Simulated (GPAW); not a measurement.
# KHoO3: equation of state with PBE

KHoO3:

```xyz
5
Lattice="4.4484 0.0000 0.0000 0.0000 4.4484 0.0000 0.0000 0.0000 4.4484" Properties=species:S:1:pos:R:3 pbc="T T T"
Ho    2.2242    2.2242    2.2242
K     0.0000    0.0000    0.0000
O     0.0000    2.2242    2.2242
O     2.2242    0.0000    2.2242
O     2.2242    2.2242    0.0000
```

The cell comes from a database or a generator and needn't be the stable form of this composition.

| Property | Result |
| --- | --- |
| Program | GPAW 26.7.0 |
| Task | equation of state |
| Functional | PBE |
| Potentials or basis | GPAW PAW data sets (gpaw-data 1.2.1) |
| Cutoff | 800 eV |
| Basis | pw |
| k mesh | 6 × 6 × 6 |
| Occupations | fermi-dirac, width 0.05 eV |
| Spin | collinear spin, ferromagnetic start |
| Starting moments | [4.0, 0.0, 0.0, 0.0, 0.0] μB |
| Maxiter | 150 |
| Eos scales | [0.94, 0.96, 0.98, 1.0, 1.02, 1.04, 1.06] |

- Equilibrium volume: 16.43 Å³/atom (rough: see the caveat)
- Bulk modulus: 81 GPa (rough)

Energy against volume, from the lowest point:
```csv
volume (Å³/atom),energy (meV/atom)
16.548,0.00
16.900,3.05
17.253,9.32
17.605,18.50
17.957,30.26
18.309,44.29
18.661,60.30
```

Wall time 26 min on 1 thread of AMD EPYC 7R13 Processor (Zen 3), on a shared host, peak memory 0.88 GiB.

Caveat: one-centre terms of the f shell are cut off; the magnetic or orbital state may not be the lowest; the minimum lies near or beyond the end of the volumes run; without U or exact exchange the f levels are misplaced, which can shift volumes. The state reached can hang on the start; a lower one may exist.
